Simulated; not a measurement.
**BeMg− (doublet): correlated methods under varied settings at distance Be1–Mg2 = 2.422 Å**

Aim: run BeMg− (doublet) at one geometry under a spread of methods and options, and see what each costs and gives.

Computed with an electronic-structure code, Gaussian basis. Level: the settings change from run to run.

22 further runs of the same task are left out: 2 for a known fault of the program, 19 that didn't finish, 1 set aside as unsound or not needed.

**1. What is computed**

The geometry derives from a PBE0/def2-TZVPD stationary point (not a proven minimum). One bond is set to the value named and the two fragments are kept rigid.

2 atoms, charge -1, spin multiplicity 2.

Atoms are counted from 1 here; the program's logs count them from 0.

No contacts short enough for the rule that draws bonds.

Coordinates:

```xyz
2
BeMg
Be    0.0000    0.0000    0.0000
Mg    0.0000    0.0000    2.4220
```

**2. MP2 on UHF/def2-mTZVP**

The input, in.yaml:

```yaml
crystal:
  periodic: [false, false, false]
  atoms:
    - {symbol: Be, position_ang: [0.000000, 0.000000, 0.000000]}
    - {symbol: Mg, position_ang: [0.000000, 0.000000, 2.422000]}
basis:
  gaussian: {orbitals: def2-mTZVP}
total_charge: -1
magnetization: {spin_polarized: true, initial_magnetization: 1}
correlation: {method: mp2, electrons: all}
output: {forces: true}
```

On the command line:

```console
$ dft run in.yaml --threads 1 --pin off --events-out ev --progress --plain --max-ram 2393MiB
```

What it wrote:

```text
Functional definition: HF
  name "HF"
  cite "Fock, Z. Phys. 61, 126 (1930) doi:10.1007/BF01340294"
  parent pbe
  exchange = exact_x
  correlation = 0
292 factors; integrals over basis functions are off by at most 1.7e-4 eV
mean field evaluation 1: about -5825.8073 eV, gradient 5.5e0 eV
mean field evaluation 2: about -5825.8284 eV, gradient 5.5e0 eV
mean field evaluation 4: about -5826.9335 eV, gradient 1.6e0 eV
mean field evaluation 8: about -5827.1344 eV, gradient 3.5e-1 eV
mean field evaluation 16: about -5827.1436 eV, gradient 1.7e-6 eV
mean field evaluation 32: about -5827.1443 eV, gradient 3.0e-6 eV
mean field evaluation 64: about -5825.4124 eV, gradient 1.8e-1 eV
mean field evaluation 96: about -5827.0940 eV, gradient 2.4e0 eV
mean field evaluation 128: about -5827.1436 eV, gradient 3.2e-6 eV
mean field evaluation 160: about -5827.1952 eV, gradient 6.9e-1 eV
mean field evaluation 192: about -5827.2004 eV, gradient 1.0e0 eV
a density is far from that of the atoms, so the factors are made again for it
302 factors; integrals over basis functions are off by at most 1.7e-4 eV
mean field evaluation 224: about -5827.2179 eV, gradient 1.2e-3 eV
mean field evaluation 256: about -5827.1372 eV, gradient 2.6e-1 eV
mean field evaluation 288: about -5827.1434 eV, gradient 1.6e-6 eV
mean field evaluation 320: about -5827.1434 eV, gradient 4.4e-3 eV
mean field evaluation 352: about -5827.1434 eV, gradient 7.9e-4 eV
mean field -5827.21791629 eV, -214.1463085935 hartree, gradient 1.7e-6 eV, S^2 1.247266; 16 other end points of the search recorded, 0 dependent functions left out
reference -5827.21791629 eV, -214.1463085935 hartree; 9, 8 occupied and 16, 17 virtual orbitals, 302 factors
second order -3.17766170 eV of doubles, -0.00000000 eV of singles
the calculation of the forces begins
Total energy: -5830.39557799 eV, -214.2630855071 hartree
Atom 0 at     0.000000     0.000000     0.000000 Å, force     0.000000     0.000000    -0.850437 eV/Å
Atom 1 at     0.000000     0.000000     2.422000 Å, force     0.000000    -0.000000     0.850437 eV/Å
Dipole moment:     0.000000     0.000000     0.829991 e Å
```

Run time: 0.96 s. Hardware: 1 thread of Arm Neoverse V1, shared host.

From the report: ⟨S²⟩ of the determinant 1.247 (pure doublet: 0.75).

**3. CISDT/def2-SVP**

The input, in.yaml:

```yaml
crystal:
  periodic: [false, false, false]
  atoms:
    - {symbol: Be, position_ang: [0.000000, 0.000000, 0.000000]}
    - {symbol: Mg, position_ang: [0.000000, 0.000000, 2.422000]}
basis:
  gaussian: {orbitals: def2-SVP}
total_charge: -1
magnetization: {spin_polarized: false, initial_magnetization: 1}
correlation: {active_space: {ras: {orbitals: [2, 1, 18], electrons: 5, max_holes: 3, max_particles: 3}, fixed_orbitals: true}}
output: {forces: true}
```

Same command.

What it wrote:

```text
Functional definition: HF
  name "HF"
  cite "Fock, Z. Phys. 61, 126 (1930) doi:10.1007/BF01340294"
  parent pbe
  exchange = exact_x
  correlation = 0
272 factors; integrals over basis functions are off by at most 1.6e-4 eV
mean field evaluation 1: about -5823.9730 eV, gradient 5.5e0 eV
mean field evaluation 2: about -5824.1426 eV, gradient 5.6e0 eV
mean field evaluation 4: about -5824.7140 eV, gradient 8.5e-1 eV
mean field evaluation 8: about -5824.7751 eV, gradient 3.8e-1 eV
mean field evaluation 16: about -5824.7938 eV, gradient 8.3e-7 eV
mean field evaluation 32: about -5824.7938 eV, gradient 6.8e-6 eV
mean field evaluation 64: about -5824.3824 eV, gradient 4.2e0 eV
mean field evaluation 96: about -5824.6289 eV, gradient 1.8e0 eV
mean field evaluation 128: about -5824.7749 eV, gradient 4.2e-6 eV
mean field -5824.79380377 eV, -214.0572241013 hartree, gradient 2.1e-6 eV, S^2 0.750000; 10 other end points of the search recorded, 0 dependent functions left out
reference -5824.79380377 eV, -214.0572241013 hartree; 9, 8 occupied and 18, 19 virtual orbitals, 272 factors
state -5827.21824959 eV, -214.1463208420 hartree
the calculation of the forces begins
Total energy: -5827.21824959 eV, -214.1463208420 hartree
Atom 0 at     0.000000     0.000000     0.000000 Å, force     0.000000    -0.000000    -1.016441 eV/Å
Atom 1 at     0.000000     0.000000     2.422000 Å, force    -0.000000     0.000000     1.016441 eV/Å
Dipole moment:    -0.000000     0.000000     0.303466 e Å
```

It took 1.1 s on 1 thread of Arm Neoverse V1, shared host.

From the report: 9,683 determinants.

**4. CASSCF(5,5)/6-31G***

The input, in.yaml:

```yaml
crystal:
  periodic: [false, false, false]
  atoms:
    - {symbol: Be, position_ang: [0.000000, 0.000000, 0.000000]}
    - {symbol: Mg, position_ang: [0.000000, 0.000000, 2.422000]}
basis:
  gaussian: {orbitals: "6-31G*"}
total_charge: -1
magnetization: {spin_polarized: false, initial_magnetization: 1}
hamiltonian: {pseudopotentials: {relativity: scalar}}
correlation: {active_space: {window: {electrons: 5, orbitals: 5}}}
output: {forces: true}
```

The command is unchanged.

What it wrote:

```text
Functional definition: HF
  name "HF"
  cite "Fock, Z. Phys. 61, 126 (1930) doi:10.1007/BF01340294"
  parent pbe
  exchange = exact_x
  correlation = 0
276 factors; integrals over basis functions are off by at most 7.8e-4 eV
mean field evaluation 1: about -5833.2791 eV, gradient 6.6e0 eV
mean field evaluation 2: about -5833.5082 eV, gradient 6.5e0 eV
mean field evaluation 4: about -5834.2609 eV, gradient 9.0e-1 eV
mean field evaluation 8: about -5834.3226 eV, gradient 3.7e-1 eV
mean field evaluation 16: about -5834.3458 eV, gradient 2.1e-6 eV
mean field evaluation 32: about -5834.3458 eV, gradient 1.2e-3 eV
mean field evaluation 64: about -5834.2804 eV, gradient 3.5e-1 eV
mean field evaluation 96: about -5834.2133 eV, gradient 5.5e-3 eV
mean field evaluation 128: about -5832.8158 eV, gradient 4.0e-2 eV
mean field evaluation 160: about -5834.3458 eV, gradient 1.5e-4 eV
mean field -5834.34583118 eV, -214.4082546344 hartree, gradient 2.0e-6 eV, S^2 0.750000; 12 other end points of the search recorded, 0 dependent functions left out
reference -5834.34583118 eV, -214.4082546344 hartree; 9, 8 occupied and 25, 26 virtual orbitals, 276 factors
state -5835.45228232 eV, -214.4489159635 hartree
the calculation of the forces begins
Total energy: -5835.45228232 eV, -214.4489159635 hartree
Relativity: scalar
Atom 0 at     0.000000     0.000000     0.000000 Å, force    -0.000000    -0.000000    -0.943045 eV/Å
Atom 1 at     0.000000     0.000000     2.422000 Å, force     0.000000     0.000000     0.943045 eV/Å
Dipole moment:    -0.000000    -0.000000     0.023544 e Å
```

It took 1.1 s on 1 thread of Arm Neoverse V1, shared host.

From the report: 100 determinants; active occupations 1.97, 1.79, 0.97, 0.19, 0.08.

**5. CCSDT(Q)/B/STO-3G**

The input, in.yaml:

```yaml
crystal:
  periodic: [false, false, false]
  atoms:
    - {symbol: Be, position_ang: [0.000000, 0.000000, 0.000000]}
    - {symbol: Mg, position_ang: [0.000000, 0.000000, 2.422000]}
basis:
  gaussian: {orbitals: STO-3G}
total_charge: -1
magnetization: {spin_polarized: false, initial_magnetization: 1}
hamiltonian: {xc: {name: PBE}}
correlation: {method: ccsdt_q_b, electrons: outside_noble_gas}
scf: {lower_state_search: full}
output: {forces: true}
```

Same command.

What it wrote:

```text
Functional definition: PBE
  name "PBE"
  cite "Perdew, Burke & Ernzerhof, Phys. Rev. Lett. 77, 3865 (1996) doi:10.1103/PhysRevLett.77.3865"
  parent pbe
  parameter kappa = 0.804
  parameter beta = 0.06672455060314922
  exchange = pbe_x(kappa = kappa, mu = beta*pi^2/3)
  correlation = pbe_c(beta = beta)
215 factors; integrals over basis functions are off by at most 5.4e-8 eV
mean field evaluation 1: about -5744.4789 eV, gradient 4.2e1 eV
mean field evaluation 2: about -5744.4601 eV, gradient 4.2e1 eV
mean field evaluation 4: about -5745.1529 eV, gradient 3.9e1 eV
mean field evaluation 8: about -5750.9677 eV, gradient 3.1e1 eV
mean field evaluation 16: about -5757.3769 eV, gradient 7.7e-7 eV
mean field evaluation 32: about -5756.5825 eV, gradient 3.1e-5 eV
mean field evaluation 64: about -5757.3769 eV, gradient 4.6e-2 eV
mean field evaluation 96: about -5714.4448 eV, gradient 2.6e1 eV
mean field -5757.37687151 eV, -211.5796975380 hartree, gradient 1.6e-6 eV, S^2 0.750000; 11 other end points of the search recorded, 0 dependent functions left out
mean field evaluation 128: about -5745.3073 eV, gradient 6.5e0 eV
unrestricted determinant -5746.06812541 eV, -211.1641087841 hartree, S^2 1.3085
6 core orbitals not correlated: weight in the atoms' cores, before any rotation towards them, 0.999 or more for the frozen orbitals, at most 0.000 for the correlated occupied ones
reference -5745.31999980 eV, -211.1366156748 hartree; 3, 2 occupied and 5, 6 virtual orbitals, 215 factors
second order -1.28893494 eV of doubles, -0.20131594 eV of singles
cycle   1  -1.89133316 eV  change   -4.0e-1 eV  update   9.5e-2
cycle   2  -2.28379006 eV  change   -3.9e-1 eV  update   5.1e-2
cycle   3  -2.34851239 eV  change   -6.5e-2 eV  update   2.1e-2
cycle   4  -2.35063493 eV  change   -2.1e-3 eV  update   8.0e-3
cycle   5  -2.35887308 eV  change   -8.2e-3 eV  update   4.4e-3
cycle   6  -2.35854650 eV  change    3.3e-4 eV  update   2.7e-3
cycle   7  -2.35725922 eV  change    1.3e-3 eV  update   1.6e-3
cycle   8  -2.35987340 eV  change   -2.6e-3 eV  update   1.2e-3
cycle   9  -2.35930001 eV  change    5.7e-4 eV  update   7.4e-4
cycle  10  -2.35919176 eV  change    1.1e-4 eV  update   4.1e-4
cycle  11  -2.35910614 eV  change    8.6e-5 eV  update   2.1e-4
cycle  12  -2.35931372 eV  change   -2.1e-4 eV  update   1.0e-4
cycle  13  -2.35926477 eV  change    4.9e-5 eV  update   3.9e-5
cycle  14  -2.35927694 eV  change   -1.2e-5 eV  update   1.9e-5
cycle  15  -2.35927245 eV  change    4.5e-6 eV  update   9.3e-6
cycle  16  -2.35927501 eV  change   -2.6e-6 eV  update   2.6e-6
cycle  17  -2.35927447 eV  change    5.4e-7 eV  update   1.2e-6
cycle  18  -2.35927336 eV  change    1.1e-6 eV  update   5.3e-7
cycle  19  -2.35927329 eV  change    7.2e-8 eV  update   2.6e-7
perturbative correction -0.00146687 eV, -0.0000539063 hartree
the calculation of the forces begins
Total energy: -5747.68073995 eV, -211.2233712752 hartree
Atom 0 at     0.000000     0.000000     0.000000 Å, force     0.000000     0.000000     0.002086 eV/Å
Atom 1 at     0.000000     0.000000     2.422000 Å, force     0.000000     0.000000    -0.002086 eV/Å
Dipole moment:    -0.000000    -0.000000     1.913077 e Å
```

It took 6 s on 1 thread of Arm Neoverse V1, shared host.

From the report: correlation -2.3607 eV; T1 0.042; largest double amplitude 0.24. The orbitals are Kohn-Sham ones, so correlation energy and T1 don't compare with those on Hartree-Fock orbitals.

**6. MP2 on UHF/aug-cc-pVDZ**

The input, in.yaml:

```yaml
crystal:
  periodic: [false, false, false]
  atoms:
    - {symbol: Be, position_ang: [0.000000, 0.000000, 0.000000]}
    - {symbol: Mg, position_ang: [0.000000, 0.000000, 2.422000]}
basis:
  gaussian: {orbitals: aug-cc-pVDZ}
total_charge: -1
magnetization: {spin_polarized: true, initial_magnetization: 1}
correlation: {method: mp2, electrons: all}
```

Same command.

What it wrote:

```text
Functional definition: HF
  name "HF"
  cite "Fock, Z. Phys. 61, 126 (1930) doi:10.1007/BF01340294"
  parent pbe
  exchange = exact_x
  correlation = 0
473 factors; integrals over basis functions are off by at most 6.7e-4 eV
mean field evaluation 1: about -5825.7021 eV, gradient 6.3e0 eV
mean field evaluation 2: about -5825.7074 eV, gradient 6.3e0 eV
mean field evaluation 4: about -5826.9547 eV, gradient 8.6e-1 eV
mean field evaluation 8: about -5826.9811 eV, gradient 8.6e-1 eV
mean field evaluation 16: about -5827.6652 eV, gradient 5.5e-1 eV
mean field evaluation 32: about -5827.8587 eV, gradient 1.9e-4 eV
mean field evaluation 64: about -5826.8678 eV, gradient 6.6e-1 eV
mean field evaluation 96: about -5823.5175 eV, gradient 9.5e0 eV
mean field evaluation 128: about -5827.8016 eV, gradient 3.4e-6 eV
mean field evaluation 160: about -5827.8321 eV, gradient 1.4e-1 eV
mean field evaluation 192: about -5827.8582 eV, gradient 6.7e-2 eV
mean field evaluation 224: about -5826.7246 eV, gradient 3.5e0 eV
mean field evaluation 256: about -5827.8552 eV, gradient 1.9e-1 eV
mean field evaluation 288: about -5827.7332 eV, gradient 7.7e-1 eV
mean field evaluation 320: about -5827.5593 eV, gradient 1.5e-2 eV
mean field evaluation 352: about -5827.8586 eV, gradient 1.8e-2 eV
mean field evaluation 384: about -5827.5480 eV, gradient 2.0e-1 eV
mean field -5827.85869962 eV, -214.1698569465 hartree, gradient 1.8e-6 eV, S^2 1.506553; 25 other end points of the search recorded, 0 dependent functions left out
reference -5827.85869962 eV, -214.1698569465 hartree; 9, 8 occupied and 41, 42 virtual orbitals, 473 factors
second order -1.52198821 eV of doubles, -0.00000000 eV of singles
Total energy: -5829.38068783 eV, -214.2257889816 hartree
```

It took 3 s on 1 thread of Arm Neoverse V1, shared host.

From the report: ⟨S²⟩ of the determinant 1.507 (pure doublet: 0.75). The determinant is far from a pure spin state, so its energy mixes those of several spin states (harmless only where they are near-degenerate, as at dissociation).

**7. CCSD(T)/6-31++G****

The input, in.yaml:

```yaml
crystal:
  periodic: [false, false, false]
  atoms:
    - {symbol: Be, position_ang: [0.000000, 0.000000, 0.000000]}
    - {symbol: Mg, position_ang: [0.000000, 0.000000, 2.422000]}
basis:
  gaussian: {orbitals: "6-31++G**"}
total_charge: -1
magnetization: {spin_polarized: true, initial_magnetization: 1}
hamiltonian: {xc: {name: B3LYP}}
correlation: {method: ccsd_t, electrons: outside_noble_gas}
```

Launched as before.

What it wrote:

```text
Functional definition: B3LYP
  name "B3LYP"
  cite "Stephens, Devlin, Chabalowski & Frisch, J. Phys. Chem. 98, 11623 (1994) doi:10.1021/j100096a001"
  cite "Becke, Phys. Rev. A 38, 3098 (1988) doi:10.1103/PhysRevA.38.3098"
  cite "Lee, Yang & Parr, Phys. Rev. B 37, 785 (1988) doi:10.1103/PhysRevB.37.785"
  cite "Vosko, Wilk & Nusair, Can. J. Phys. 58, 1200 (1980) doi:10.1139/p80-159"
  parameter a0 = 0.2
  parameter ax = 0.72
  parameter ac = 0.81
  exchange = (1 - a0 - ax)*slater_x + ax*b88_x + a0*exact_x
  correlation = (1 - ac)*vwn_rpa_c + ac*lyp_c
334 factors; integrals over basis functions are off by at most 7.8e-4 eV
mean field evaluation 1: about -5841.6258 eV, gradient 8.5e0 eV
mean field evaluation 2: about -5841.7815 eV, gradient 8.4e0 eV
mean field evaluation 4: about -5843.3630 eV, gradient 4.7e0 eV
mean field evaluation 8: about -5843.9266 eV, gradient 3.0e-1 eV
mean field evaluation 16: about -5843.9296 eV, gradient 2.4e-3 eV
mean field evaluation 32: about -5843.7242 eV, gradient 5.1e-1 eV
mean field evaluation 64: about -5843.7231 eV, gradient 6.1e-1 eV
mean field evaluation 96: about -5843.7331 eV, gradient 9.3e-2 eV
mean field evaluation 128: about -5843.9266 eV, gradient 9.1e-2 eV
mean field evaluation 160: about -5843.9118 eV, gradient 3.3e-1 eV
mean field evaluation 192: about -5843.9288 eV, gradient 5.2e-2 eV
mean field -5843.92964827 eV, -214.7604534163 hartree, gradient 5.9e-6 eV, S^2 0.755278; 14 other end points of the search recorded, 0 dependent functions left out
6 core orbitals not correlated: weight in the atoms' cores, before any rotation towards them, 1.000 or more for the frozen orbitals, at most 0.000 for the correlated occupied ones
reference -5826.83696099 eV, -214.1323087443 hartree; 3, 2 occupied and 33, 34 virtual orbitals, 334 factors
second order -1.98112329 eV of doubles, -0.10598198 eV of singles
cycle   1  -2.39130406 eV  change   -3.1e-1 eV  update   1.0e-1
cycle   2  -2.57782872 eV  change   -1.9e-1 eV  update   4.4e-2
cycle   3  -2.63764412 eV  change   -6.0e-2 eV  update   2.2e-2
cycle   4  -2.65119214 eV  change   -1.4e-2 eV  update   8.6e-3
cycle   5  -2.65261161 eV  change   -1.4e-3 eV  update   3.5e-3
cycle   6  -2.65191866 eV  change    6.9e-4 eV  update   2.1e-3
cycle   7  -2.65204742 eV  change   -1.3e-4 eV  update   1.3e-3
cycle   8  -2.65222100 eV  change   -1.7e-4 eV  update   7.8e-4
cycle   9  -2.65225160 eV  change   -3.1e-5 eV  update   4.4e-4
cycle  10  -2.65223482 eV  change    1.7e-5 eV  update   2.5e-4
cycle  11  -2.65227940 eV  change   -4.5e-5 eV  update   1.5e-4
cycle  12  -2.65230908 eV  change   -3.0e-5 eV  update   7.3e-5
cycle  13  -2.65229293 eV  change    1.6e-5 eV  update   4.1e-5
cycle  14  -2.65227855 eV  change    1.4e-5 eV  update   2.3e-5
cycle  15  -2.65227105 eV  change    7.5e-6 eV  update   1.1e-5
cycle  16  -2.65227136 eV  change   -3.1e-7 eV  update   5.5e-6
perturbative correction -0.16806618 eV, -0.0061763184 hartree
Total energy: -5829.65729853 eV, -214.2359542373 hartree
```

It took 14 s on 1 thread of Arm Neoverse V1, shared host.

From the report: ⟨S²⟩ of the determinant 0.755 (pure doublet: 0.75); correlation -2.8203 eV; T1 0.019; largest double amplitude 0.07. The orbitals are Kohn-Sham ones, so correlation energy and T1 don't compare with those on Hartree-Fock orbitals.

**8. HF/cc-pVDZ**

The input, in.yaml:

```yaml
crystal:
  periodic: [false, false, false]
  atoms:
    - {symbol: Be, position_ang: [0.000000, 0.000000, 0.000000]}
    - {symbol: Mg, position_ang: [0.000000, 0.000000, 2.422000]}
basis:
  gaussian: {orbitals: cc-pVDZ}
total_charge: -1
magnetization: {spin_polarized: false, initial_magnetization: 1}
hamiltonian: {xc: hf}
output: {orbitals: {seedname: orbitals}}
```

The command is unchanged.

What it wrote:

```text
Functional definition: HF
  name "HF"
  cite "Fock, Z. Phys. 61, 126 (1930) doi:10.1007/BF01340294"
  parent pbe
  exchange = exact_x
  correlation = 0
294 factors; integrals over basis functions are off by at most 7.5e-4 eV
mean field evaluation 1: about -5826.2794 eV, gradient 6.2e0 eV
mean field evaluation 2: about -5826.4897 eV, gradient 6.1e0 eV
mean field evaluation 4: about -5827.1600 eV, gradient 9.0e-1 eV
mean field evaluation 8: about -5827.2258 eV, gradient 3.9e-1 eV
mean field evaluation 16: about -5827.2486 eV, gradient 1.3e-5 eV
mean field evaluation 32: about -5827.2051 eV, gradient 1.4e-1 eV
mean field evaluation 64: about -5827.2318 eV, gradient 4.5e-1 eV
mean field evaluation 96: about -5825.3502 eV, gradient 2.0e0 eV
mean field evaluation 128: about -5827.1407 eV, gradient 9.0e-1 eV
mean field evaluation 160: about -5827.2405 eV, gradient 4.9e-1 eV
mean field evaluation 192: about -5814.6618 eV, gradient 1.4e1 eV
mean field -5827.24860190 eV, -214.1474362690 hartree, gradient 8.1e-6 eV, S^2 0.750000; 4 other end points of the search recorded, 0 dependent functions left out
reference -5827.24860190 eV, -214.1474362690 hartree; 9, 8 occupied and 23, 24 virtual orbitals, 294 factors
Total energy: -5827.24860190 eV, -214.1474362690 hartree
```

It took 0.36 s on 1 thread of Arm Neoverse V1, shared host.

[end of part 1 of 2]
